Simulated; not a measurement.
# SnSe: a trial structure relaxed, part 2 of 3

Aim: relax SnSe from this start, litharge type (P4/nmm, No. 129), and see where it ends.

DFT r2SCAN, scalar-relativistic, plane waves, PAW. The steps go on from the part before.

**4. Relaxing cell and atoms (candidate A)**

Contents of input.yaml:

```yaml
crystal:
  lattice:
    - [5.1023470326, 0.0, 0.0]
    - [0.0, 5.1023470326, 0.0]
    - [0.0, 0.0, 4.5017373747]
  atoms:
    - { symbol: Sn, position: [0.0, 0.5, 0.283594749] }
    - { symbol: Sn, position: [0.5, 0.0, 0.716405251] }
    - { symbol: Se, position: [0.0, 0.0, 0.0] }
    - { symbol: Se, position: [0.5, 0.5, 0.0] }
basis:
  ecutwfc: 500
kpoints:
  mp_grid: { grid: [6, 6, 6] }
hamiltonian:
  xc: r2scan
scf:
  occupations: { method: gaussian, width: 0.02 }
output:
  forces: true
  stress: true
  eigenvalues: true
relax:
  adjacent_minimum: "off"
  f_tol: 0.01
  max_steps: 80
  cell: { stress_tol: 0.05 }
```

Started as:

```console
$ dft run input.yaml --threads 1 --pin off --max-ram 3072MiB --backend cpu --events-out ev --progress --plain --runs-dir out
```

The program printed:

```text
Warning: RAYON_NUM_THREADS=1 ignored (pool sized by the plan → 1); use --threads N
Engine: dft, aarch64-unknown-linux-gnu
Pseudopotentials: kind: paw
Pseudopotential: Sn, paw, valence charge 14, recommended cutoff 500 eV (meta_gga), Sn.paw
Pseudopotential: Se, paw, valence charge 16, recommended cutoff 500 eV (meta_gga), Se.paw
Functional definition: r2SCAN
  parameter k0 = 0.174
  parameter k1 = 0.065
  parameter a1 = 4.9479
  exchange = r2scan_x(k0 = k0, k1 = k1, a1 = a1)
  correlation = r2scan_c
Crystal: 4 atoms, lattice volume = 117.198 Å³
Basis set: ecut = 500 eV, 3021 PW (Γ), exchange–correlation on 160×160×144 points (64 copies of the dense FFT grid, shifted against one another)
Bands: 36, of which v1, the nominal top of the filled ones, is band 30 counted from 1 (29 counted from 0)
Symmetry: 16 space group operations
Space group: P4/nmm (ITA 129), of the structure as read, at distance tolerance 4.9e-5 Å
k-points: 40 of 216
Non-local potential: Sn, projectors of the file, l = 0: 2, l = 1: 2, l = 2: 2, l = 3: 2
Non-local potential: Se, projectors of the file, l = 0: 2, l = 1: 2, l = 2: 3, l = 3: 1
PAW form: soft (Blöchl's): semilocal exchange-correlation on the pseudo side does not see the compensation charge
PAW frozen core: Sn, regenerated for the run's functional (the file was generated under x = pbe(κ = 0.804, μ = 0.2195149727645171), c = pbe(β = 0.06672455060314922))
PAW frozen core: Se, regenerated for the run's functional (the file was generated under x = pbe(κ = 0.804, μ = 0.2195149727645171), c = pbe(β = 0.06672455060314922))
PAW one-centre angular grid: Sn, 590 points (default); XC on 249 of its mesh's 2787 points in the sphere
PAW one-centre angular grid: Se, 590 points (default); XC on 160 Gauss nodes
Initial density: superposition of atomic densities (neutral atoms: chi_scale 0, normalization atom), corrected by the library's trained network
Initial wavefunctions: pseudopotential atomic-orbital guess
Functional: x = r2scan, c = r2scan; τ floored in thin density (d = 2e-4 eV/Å³)
SCF iter   1: F=—  HF=-23034.703214 eV  |F-HF|=—  |Δ(HF+E_count)|=         —  Δρ=5.31e-3  dr2=4.55e-2  dr2_τ=8.74e-3  ethr=1.77e-3  ⟨swp⟩=7.3  Hψ=6062  notcnv=0
preconditioner: auto → Resta (q_TF=auto, 2.440 Å⁻¹)  ε∞=3.9  [insulator: Δε(μ)=0.597 eV  Ē_g=8.935 eV  σ=0.020 eV  W_gap=1.00  n_scr=26 (ndim 8)  ℏωp=15.3 eV  f_vac=0.000  D(μ)=0.00/eV (n_scr^D=0)  ε∞_Penn≈3.9]
SCF iter   2: F=—  HF=-23034.720156 eV  |F-HF|=—  |Δ(HF+E_count)|=   1.69e-2  Δρ=2.43e-3  dr2=8.17e-3  dr2_τ=2.81e-4  ethr=7.59e-5  ⟨swp⟩=3.4  Hψ=3149  notcnv=0  defer=74
SCF iter   3: F=—  HF=-23034.720581 eV  |F-HF|=—  |Δ(HF+E_count)|=   4.24e-4  Δρ=9.08e-4  dr2=8.45e-4  dr2_τ=1.85e-5  ethr=1.36e-5  ⟨swp⟩=2.0  Hψ=1829  notcnv=0  defer=74
SCF iter   4: F=—  HF=-23034.720893 eV  |F-HF|=—  |Δ(HF+E_count)|=   3.12e-4  Δρ=2.54e-4  dr2=5.08e-5  dr2_τ=1.26e-6  ethr=1.41e-6  ⟨swp⟩=2.0  Hψ=1897  notcnv=0  defer=74
SCF iter   5: F=—  HF=-23034.720935 eV  |F-HF|=—  |Δ(HF+E_count)|=   4.23e-5  Δρ=6.03e-5  dr2=4.67e-6  dr2_τ=7.79e-8  ethr=8.46e-8  ⟨swp⟩=2.0  Hψ=2128  notcnv=0  defer=74
SCF iter   6: F=—  HF=-23034.720936 eV  |F-HF|=—  |Δ(HF+E_count)|=   6.61e-7  Δρ=1.41e-5  dr2=2.48e-7  dr2_τ=1.26e-8  ethr=7.79e-9  ⟨swp⟩=2.0  Hψ=2166  notcnv=0  defer=74
SCF iter   7: F=-23034.720936 eV  HF=-23034.720936 eV  |F-HF|=5.91e-9  |Δ(HF+E_count)|=   1.77e-7  Δρ=4.72e-6  dr2=3.61e-8  dr2_τ=5.93e-10  ethr=1.67e-10  ⟨swp⟩=10.0  Hψ=6572  notcnv=0
SCF 1 converged in 7 iterations: F = -23034.720936 eV  dr2 = 3.61e-8
relax step   1: F+E_penalty+E_count = -23034.72093632 eV  Δ(F+E_penalty+E_count) = +0.000e0 eV  max|allowed force component| = 2.643e-2 eV/Å  Δτ_max = 0.0000 Å  P = -0.032 GPa  Ω = 117.198 Å³  (7 SCF iters, dr2 threshold 1.00e-7 eV, accepted)
Crystal: 4 atoms, lattice volume = 117.491 Å³
Basis set: ecut = 500 eV, 3013 PW (Γ), exchange–correlation on 160×160×144 points (64 copies of the dense FFT grid, shifted against one another)
Initial density: handed on by an earlier stage of this run
Initial wavefunctions: those handed on with the density
iter 1 solved again at ethr=2.73e-6 eV; its pass at ethr=3.10e-3 eV (dr2=1.64e-3 eV) is discarded
SCF iter   1: F=—  HF=-23034.713182 eV  |F-HF|=—  |Δ(HF+E_count)|=         —  Δρ=1.08e-3  dr2=1.57e-3  dr2_τ=6.45e-3  ethr=2.73e-6  ⟨swp⟩=2.3  Hψ=6660  notcnv=0
preconditioner: auto → Resta (q_TF=auto, 2.439 Å⁻¹)  ε∞=4.0  [insulator: Δε(μ)=0.503 eV  Ē_g=8.884 eV  σ=0.020 eV  W_gap=1.00  n_scr=26 (ndim 8)  ℏωp=15.3 eV  f_vac=0.000  D(μ)=0.00/eV (n_scr^D=0)  ε∞_Penn≈4.0]
SCF iter   2: F=—  HF=-23034.721062 eV  |F-HF|=—  |Δ(HF+E_count)|=   7.88e-3  Δρ=3.90e-4  dr2=1.26e-4  dr2_τ=9.45e-6  ethr=2.62e-6  ⟨swp⟩=2.9  Hψ=2589  notcnv=0
SCF iter   3: F=—  HF=-23034.721079 eV  |F-HF|=—  |Δ(HF+E_count)|=   1.71e-5  Δρ=2.36e-4  dr2=5.18e-5  dr2_τ=1.34e-6  ethr=2.11e-7  ⟨swp⟩=1.2  Hψ=1447  notcnv=0
SCF iter   4: F=—  HF=-23034.721096 eV  |F-HF|=—  |Δ(HF+E_count)|=   1.73e-5  Δρ=3.51e-5  dr2=2.48e-6  dr2_τ=5.14e-8  ethr=8.64e-8  ⟨swp⟩=2.0  Hψ=1839  notcnv=0
SCF iter   5: F=—  HF=-23034.721097 eV  |F-HF|=—  |Δ(HF+E_count)|=   4.65e-7  Δρ=1.48e-5  dr2=3.62e-7  dr2_τ=1.34e-8  ethr=4.14e-9  ⟨swp⟩=2.0  Hψ=2640  notcnv=0
SCF iter   6: F=-23034.721097 eV  HF=-23034.721097 eV  |F-HF|=4.71e-9  |Δ(HF+E_count)|=   2.40e-8  Δρ=4.07e-6  dr2=3.54e-8  dr2_τ=7.38e-10  ethr=1.17e-10  ⟨swp⟩=5.8  Hψ=5816  notcnv=0
SCF 2 converged in 6 iterations: F = -23034.721097 eV  dr2 = 3.54e-8
relax step   2: F+E_penalty+E_count = -23034.72109671 eV  Δ(F+E_penalty+E_count) = -1.604e-4 eV  max|allowed force component| = 3.301e-2 eV/Å  Δτ_max = 0.0171 Å  P = +0.032 GPa  Ω = 117.491 Å³  energy of the carried Pulay correction = -1.082e-5 eV  (6 SCF iters, dr2 threshold 6.99e-8 eV, accepted)
Crystal: 4 atoms, lattice volume = 117.127 Å³
iter 1 solved again at ethr=6.64e-7 eV; its pass at ethr=3.10e-3 eV (dr2=3.99e-4 eV) is discarded
SCF iter   1: F=—  HF=-23034.718918 eV  |F-HF|=—  |Δ(HF+E_count)|=         —  Δρ=5.47e-4  dr2=3.93e-4  dr2_τ=2.26e-3  ethr=6.64e-7  ⟨swp⟩=2.6  Hψ=6928  notcnv=0
preconditioner: auto → Resta (q_TF=auto, 2.440 Å⁻¹)  ε∞=4.0  [insulator: Δε(μ)=0.530 eV  Ē_g=8.890 eV  σ=0.020 eV  W_gap=1.00  n_scr=26 (ndim 8)  ℏωp=15.3 eV  f_vac=0.000  D(μ)=0.00/eV (n_scr^D=0)  ε∞_Penn≈4.0]
SCF iter   2: F=—  HF=-23034.721464 eV  |F-HF|=—  |Δ(HF+E_count)|=   2.55e-3  Δρ=2.07e-4  dr2=3.26e-5  dr2_τ=2.48e-6  ethr=6.55e-7  ⟨swp⟩=2.0  Hψ=2480  notcnv=0
SCF iter   3: F=—  HF=-23034.721467 eV  |F-HF|=—  |Δ(HF+E_count)|=   2.41e-6  Δρ=1.23e-4  dr2=1.27e-5  dr2_τ=3.56e-7  ethr=5.44e-8  ⟨swp⟩=1.4  Hψ=1465  notcnv=0
SCF iter   4: F=—  HF=-23034.721471 eV  |F-HF|=—  |Δ(HF+E_count)|=   3.94e-6  Δρ=1.76e-5  dr2=6.11e-7  dr2_τ=1.61e-8  ethr=2.12e-8  ⟨swp⟩=2.0  Hψ=1839  notcnv=0
SCF iter   5: F=—  HF=-23034.721471 eV  |F-HF|=—  |Δ(HF+E_count)|=   6.19e-8  Δρ=7.90e-6  dr2=9.88e-8  dr2_τ=2.66e-9  ethr=1.02e-9  ⟨swp⟩=2.0  Hψ=2640  notcnv=0
SCF iter   6: F=-23034.721471 eV  HF=-23034.721471 eV  |F-HF|=1.20e-9  |Δ(HF+E_count)|=   2.25e-8  Δρ=2.04e-6  dr2=9.33e-9  dr2_τ=1.48e-10  ethr=1.14e-10  ⟨swp⟩=4.0  Hψ=4392  notcnv=0
SCF 3 converged in 6 iterations: F = -23034.721471 eV  dr2 = 9.33e-9
relax step   3: F+E_penalty+E_count = -23034.72147079 eV  Δ(F+E_penalty+E_count) = -3.741e-4 eV  max|allowed force component| = 5.198e-3 eV/Å  Δτ_max = 0.0102 Å  P = +0.012 GPa  Ω = 117.127 Å³  energy of the carried Pulay correction = +2.617e-6 eV  (6 SCF iters, dr2 threshold 6.81e-8 eV, accepted)
Crystal: 4 atoms, lattice volume = 116.966 Å³
Basis set: ecut = 500 eV, 2997 PW (Γ), exchange–correlation on 160×160×144 points (64 copies of the dense FFT grid, shifted against one another)
iter 1 solved again at ethr=2.88e-8 eV; its pass at ethr=3.10e-3 eV (dr2=1.73e-5 eV) is discarded
SCF iter   1: F=—  HF=-23034.721265 eV  |F-HF|=—  |Δ(HF+E_count)|=         —  Δρ=1.20e-4  dr2=1.81e-5  dr2_τ=1.92e-4  ethr=2.88e-8  ⟨swp⟩=3.0  Hψ=7180  notcnv=0
preconditioner: auto → Resta (q_TF=auto, 2.441 Å⁻¹)  ε∞=4.0  [insulator: Δε(μ)=0.517 eV  Ē_g=8.886 eV  σ=0.020 eV  W_gap=1.00  n_scr=26 (ndim 8)  ℏωp=15.4 eV  f_vac=0.000  D(μ)=0.00/eV (n_scr^D=0)  ε∞_Penn≈4.0]
SCF iter   2: F=—  HF=-23034.721532 eV  |F-HF|=—  |Δ(HF+E_count)|=   2.67e-4  Δρ=5.92e-5  dr2=3.12e-6  dr2_τ=1.35e-7  ethr=2.88e-8  ⟨swp⟩=2.9  Hψ=2334  notcnv=0
SCF iter   3: F=—  HF=-23034.721529 eV  |F-HF|=—  |Δ(HF+E_count)|=   3.11e-6  Δρ=3.58e-5  dr2=1.19e-6  dr2_τ=2.16e-8  ethr=5.20e-9  ⟨swp⟩=1.4  Hψ=1464  notcnv=0
SCF iter   4: F=—  HF=-23034.721530 eV  |F-HF|=—  |Δ(HF+E_count)|=   4.21e-7  Δρ=4.15e-6  dr2=1.79e-8  dr2_τ=5.44e-10  ethr=1.98e-9  ⟨swp⟩=2.0  Hψ=1840  notcnv=0
SCF iter   5: F=—  HF=-23034.721530 eV  |F-HF|=—  |Δ(HF+E_count)|=   1.83e-8  Δρ=1.48e-6  dr2=2.74e-9  dr2_τ=8.10e-11  ethr=2.98e-11  ⟨swp⟩=2.0  Hψ=2203  notcnv=0
SCF iter   6: F=—  HF=-23034.721530 eV  |F-HF|=—  |Δ(HF+E_count)|=   2.04e-9  Δρ=4.31e-7  dr2=3.16e-10  dr2_τ=1.20e-11  ethr=4.57e-12  ⟨swp⟩=2.0  Hψ=2640  notcnv=0
SCF iter   7: F=—  HF=-23034.721530 eV  |F-HF|=—  |Δ(HF+E_count)|=  2.91e-11  Δρ=2.20e-7  dr2=7.20e-11  dr2_τ=1.27e-12  ethr=1.00e-12  ⟨swp⟩=5.0  Hψ=5485  notcnv=0
SCF iter   8: F=-23034.721530 eV  HF=-23034.721530 eV  |F-HF|=0.00e0  |Δ(HF+E_count)|=  3.64e-12  Δρ=6.15e-8  dr2=4.81e-12  dr2_τ=6.89e-14  ethr=1.00e-12  ⟨swp⟩=4.9  Hψ=4679  notcnv=0
SCF 4 converged in 8 iterations: F = -23034.721530 eV  dr2 = 4.81e-12
relax step   4: F+E_penalty+E_count = -23034.72152977 eV  Δ(F+E_penalty+E_count) = -5.898e-5 eV  max|allowed force component| = 2.724e-4 eV/Å  Δτ_max = 0.0028 Å  P = +0.003 GPa  Ω = 116.966 Å³  energy of the carried Pulay correction = +8.567e-6 eV  (8 SCF iters, accepted)
Initial wavefunctions: pseudopotential atomic-orbital guess (no wavefunctions were taken with the density)
iter 1 solved again at ethr=2.74e-7 eV; its pass at ethr=3.10e-3 eV (dr2=1.65e-4 eV) is discarded
SCF iter   1: F=—  HF=-23034.721518 eV  |F-HF|=—  |Δ(HF+E_count)|=         —  Δρ=1.25e-5  dr2=4.61e-9  dr2_τ=3.45e-9  ethr=2.74e-7  ⟨swp⟩=3.3  Hψ=9526  notcnv=0
eigensolver tolerance schedule: the retry pair's looser diagonalisation over-reported the residual by 35707.70 of it (diagonalisation noise at an unbounded share of the residual, at the tolerance the schedule requests for it); recorded, not acted on — ethr = c·dr2/N_el stays at c = 1.0e-1
preconditioner: auto → Resta (q_TF=auto, 2.441 Å⁻¹)  ε∞=4.0  [insulator: Δε(μ)=0.515 eV  Ē_g=8.885 eV  σ=0.020 eV  W_gap=1.00  n_scr=26 (ndim 8)  ℏωp=15.4 eV  f_vac=0.000  D(μ)=0.00/eV (n_scr^D=0)  ε∞_Penn≈4.0]
SCF iter   2: F=—  HF=-23034.721520 eV  |F-HF|=—  |Δ(HF+E_count)|=   1.93e-6  Δρ=6.33e-6  dr2=1.27e-9  dr2_τ=9.71e-9  ethr=7.69e-12  ⟨swp⟩=3.5  Hψ=3138  notcnv=0
SCF iter   3: F=—  HF=-23034.721521 eV  |F-HF|=—  |Δ(HF+E_count)|=   3.90e-7  Δρ=2.06e-6  dr2=1.26e-10  dr2_τ=1.01e-9  ethr=2.12e-12  ⟨swp⟩=2.0  Hψ=1840  notcnv=0
SCF iter   4: F=-23034.721521 eV  HF=-23034.721521 eV  |F-HF|=1.46e-11  |Δ(HF+E_count)|=   4.59e-8  Δρ=7.62e-8  dr2=3.87e-12  dr2_τ=1.07e-12  ethr=1.00e-12  ⟨swp⟩=5.5  Hψ=5073  notcnv=0
SCF 5 converged in 4 iterations: F = -23034.721521 eV  dr2 = 3.87e-12
relax step   5: F+E_penalty+E_count = -23034.72152084 eV  Δ(F+E_penalty+E_count) = +8.930e-6 eV  max|allowed force component| = 2.713e-4 eV/Å  Δτ_max = 0.0000 Å  P = +0.003 GPa  Ω = 116.966 Å³  stress off target by 1.65e-2 GPa  SCF on the basis re-selected at this cell (its energy is not comparable with the rows above)  (4 SCF iters)
basis re-selected at this cell: Δ(F+E_penalty+E_count) = +8.930e-6 eV, ΔP = -0.000 GPa vs the last step (what re-selecting the basis moved, of the pressure what is left beyond the Pulay correction that the steps carried, after the strain that the cell walked since its last selection, with what the two solves' SCF thresholds leave and, on support functions, any second-order correction that the steps lacked; it is no measure of the basis error at this ecutwfc). This SCF's stress stands 1.65e-2 GPa from its target on what of the cell is left free (relax.cell.stress_tol is 5.00e-2 GPa) and its largest allowed force component is 2.71e-4 eV/Å (relax.f_tol is 1.00e-2 eV/Å): within both
SCF converged after 4 iterations
Free energy (F): -23034.721521 eV
Harris-Foulkes:  -23034.721521 eV  (|F-HF|=1.46e-11)
Internal energy: -23034.721521 eV  (E = F + TS)
E sigma→0 (E₀):  -23034.721521 eV
Fermi energy:    7.725490 eV
--- Per-component energies (eV) ---
  E_band       = -1050.837806
  E_kinetic    = 607.276967
  E_local      = -7168.357480  (includes V_loc(G=0)·N_el)
  E_nonlocal   = -1257.450516
  E_hartree    = 3734.440034
  E_xc         = -947.083565
  E_vxc        = -420.913051  (∫ρ·V_xc dr)
  E_paw        = -12162.253189  (= ΣΔE_a)
  E_vpaw       = -303.782588  (= ΣTr[D̂ρ^β])
  E_aug_tail   = -0.000415  (compensation charges beyond the density's cutoff)
  E_vtau       = 23.509205  (kinetic-family band-sum trace: ∫τ·v_τ [+ j·A + Jᵃ·Aᵃ] dr)
  E_ewald      = -5839.234455
  E_core_change = -2.058901  (= ΣΔE_core)
  E_smearing   = -0.000000  (= −TS)
  E_closure    = 0.000000  (closes the sum)
  Σ components = -23034.721521   (vs F -23034.721521, Δ=0.00e0)
--- Forces (eV/Å), atoms counted from 1 ---
  atom   1  Sn     0.00000000     0.00000000    -0.00027131
  atom   2  Sn     0.00000000     0.00000000     0.00027131
  atom   3  Se     0.00000000     0.00000000    -0.00000000
  atom   4  Se     0.00000000     0.00000000     0.00000000
  max |Σ_I F_I| component: 1.39e-17 eV/Å
--- Stress (GPa, compression-positive) ---
        0.012506       0.000000       0.000000
        0.000000       0.012506       0.000000
        0.000000       0.000000      -0.016508
  P = ⅓ Tr σ = 0.0028 GPa (0.028 kbar)
--- Band table (eV; the first three rows and the last of 40) ---
  k-point 0: bands = ["-40.3932", "-40.3925", "-40.3901", "-40.3880", "-40.3688", "-40.3688", "-40.3685", "-40.3685", "-40.3601", "-40.3593", "-14.4544", "-14.4344", "-14.4344", "-14.4280", "-14.4263", "-14.4227", "-14.4190", "-14.4188", "-14.4188", "-14.4064", "-6.4861", "-4.6497", "1.2611", "2.5518", "2.8257", "2.8257", "5.7817", "5.7817", "6.2052", "6.5649", "9.0183", "10.5908", "12.1059", "12.1059", "12.1226", "12.1226"]
  k-point 1: bands = ["-40.3931", "-40.3925", "-40.3901", "-40.3880", "-40.3688", "-40.3688", "-40.3685", "-40.3685", "-40.3601", "-40.3593", "-14.4525", "-14.4339", "-14.4339", "-14.4268", "-14.4242", "-14.4242", "-14.4204", "-14.4204", "-14.4178", "-14.4075", "-6.4321", "-4.6326", "0.8364", "2.8468", "2.9296", "2.9296", "5.8043", "5.8043", "6.2944", "6.3689", "8.8921", "10.1175", "10.5845", "10.5845", "13.2420", "13.2420"]
  k-point 2: bands = ["-40.3931", "-40.3925", "-40.3901", "-40.3880", "-40.3688", "-40.3688", "-40.3685", "-40.3685", "-40.3601", "-40.3593", "-14.4477", "-14.4323", "-14.4323", "-14.4282", "-14.4244", "-14.4244", "-14.4237", "-14.4196", "-14.4156", "-14.4105", "-6.3175", "-4.5980", "0.1983", "3.1654", "3.1654", "3.3379", "5.8258", "5.8258", "5.8288", "6.5018", "8.4954", "9.4430", "9.4430", "9.5458", "13.2500", "13.2500"]
  k-point 39: bands = ["-40.3928", "-40.3928", "-40.3890", "-40.3890", "-40.3688", "-40.3688", "-40.3685", "-40.3685", "-40.3596", "-40.3596", "-14.4386", "-14.4386", "-14.4265", "-14.4265", "-14.4265", "-14.4265", "-14.4185", "-14.4185", "-14.4131", "-14.4131", "-5.2698", "-5.2698", "0.0166", "0.0166", "3.7292", "3.7292", "4.6119", "4.6119", "7.1992", "7.1992", "11.5040", "11.5040", "12.0971", "12.0971", "12.5450", "12.5450"]
--- Relaxed structure (4 steps of the walk, 4 accepted, 1 SCFs on fresh bases) ---
  F+E_penalty+E_count = -23034.72152084 eV   max|allowed force component| = 2.713e-4 eV/Å   (the final SCF, on the basis selected at the relaxed cell)
  cell:  # Å, volume = 116.9665 Å³
    - [5.112661360514901, -8.785136000380862e-35, 0.0]
    - [-8.785136000380862e-35, 5.112661360514901, 0.0]
    - [0.0, 0.0, 4.474734898000571]
  atoms:
    - { symbol: Sn, position: [-5.529193572973926e-38, 0.5, 0.2826763415372743] }
    - { symbol: Sn, position: [0.5, -1.4744516194597092e-37, 0.7173236584627257] }
    - { symbol: Se, position: [-1.161130650324541e-36, -4.021529366771898e-87, 0.0] }
    - { symbol: Se, position: [0.5, 0.5, -6.845108131668677e-34] }
```

It took 1.9 min on 1 thread of Arm Neoverse V2, shared host; peak memory 0.72 GiB.

Step by step:

| step | energy from step 1 (eV/cell) | largest force component (eV/Å) | pressure (GPa) | volume (Å³) |
| --- | --- | --- | --- | --- |
| 1 | 0.0000 | 0.0264 | -0.03 | 117.20 |
| 2 | -0.0002 | 0.0330 | 0.03 | 117.49 |
| 3 | -0.0005 | 0.0052 | 0.01 | 117.13 |
| 4 | -0.0006 | 0.0003 | 0.00 | 116.97 |
| 5 | -0.0006 | 0.0003 | 0.00 | 116.97 |

Step 1 is the start. Step 5 repeats the geometry before it on a plane-wave basis chosen anew for that cell, so its energy need not be comparable with the rows above.

|  | before | after | change |
| --- | --- | --- | --- |
| a (Å) | 5.102 | 5.113 | +0.2 % |
| b (Å) | 5.102 | 5.113 | +0.2 % |
| c (Å) | 4.502 | 4.475 | -0.6 % |
| volume (Å³/atom) | 29.30 | 29.24 | -0.2 % |
| shortest distance (Å) | 2.853 | 2.852 | 0.0 % |
| space group (0.01 Å) | P4/nmm | P4/nmm | same |

The run keeps the 16 symmetry operations of the start, so it could not have lowered the symmetry.

**5. Variant: ecutwfc 25.7 Ry, dispersion d4**

Contents of input.yaml:

```yaml
crystal:
  lattice:
    - [5.1126613605, 0.0, 0.0]
    - [0.0, 5.1126613605, 0.0]
    - [0.0, 0.0, 4.474734898]
  atoms:
    - { symbol: Sn, position: [0.0, 0.5, 0.2826763415] }
    - { symbol: Sn, position: [0.5, 0.0, 0.7173236585] }
    - { symbol: Se, position: [0.0, 0.0, 0.0] }
    - { symbol: Se, position: [0.5, 0.5, 0.0] }
basis:
  ecutwfc: "25.7 Ry"
kpoints:
  mp_grid: { grid: [6, 6, 6] }
hamiltonian:
  xc: r2scan
  dispersion: d4
scf:
  occupations: { method: gaussian, width: 0.02 }
output:
  forces: true
  eigenvalues: true
  stress: true
```

Started as:

```console
$ dft run input.yaml --threads 1 --pin off --max-ram 3072MiB --backend cpu --events-out ev --progress --plain --runs-dir out
```

The program printed, cut to the lines that bear on the results:

```text
Warning: basis.ecutwfc = 349.6663132609458 eV is below the records' recommended 500 eV, and the density's cutoff is lower with it unless basis.ecutrho_ratio is high enough to keep the records' density cutoff: compare with a run at a higher cutoff
Warning: RAYON_NUM_THREADS=1 ignored (pool sized by the plan → 1); use --threads N
[...]
[... 4 set-up lines as earlier in the session ...]
[...]
SCF converged after 7 iterations
Free energy (F): -23035.247758 eV
[...]
E sigma→0 (E₀):  -23035.247758 eV
Fermi energy:    7.726136 eV
[...]
--- Forces (eV/Å), atoms counted from 1 ---
  atom   1  Sn     0.00000000     0.00000000     0.02837043
  atom   2  Sn     0.00000000     0.00000000    -0.02837043
  atom   3  Se    -0.00000000     0.00000000     0.00000000
  atom   4  Se    -0.00000000     0.00000000    -0.00000000
[...]
--- Stress (GPa, compression-positive) ---
       -0.370746       0.000000       0.000000
        0.000000      -0.370746       0.000000
        0.000000       0.000000      -0.552743
  P = ⅓ Tr σ = -0.4314 GPa (-4.314 kbar)
--- Band table (eV; the first three rows and the last of 40) ---
[...]
```

It took 13 s on 1 thread of Arm Neoverse V2, shared host; peak memory 0.51 GiB.

| run | ending | energy change | pressure (GPa) | gap (eV) | force (eV/Å) | cycles | time |
| --- | --- | --- | --- | --- | --- | --- | --- |
| step 4 | converged | 0 | 0.0 | 0.52 | 0.00 | - | 1.9 min |
| variant | converged | -131.6 meV/atom (offset of the dispersion model) | -0.4 | 0.51 | 0.03 | 7 | 13 s |

Changing the cutoff and dispersion term moves the energy by -131.6 meV/atom, and the pressure goes from 0.0 to -0.4 GPa and the largest force goes from 0.00 to 0.03 eV/Å. The log warns that the cutoff is under what these potentials recommend, so the shift holds truncation error.

[end of part 2 of 3]
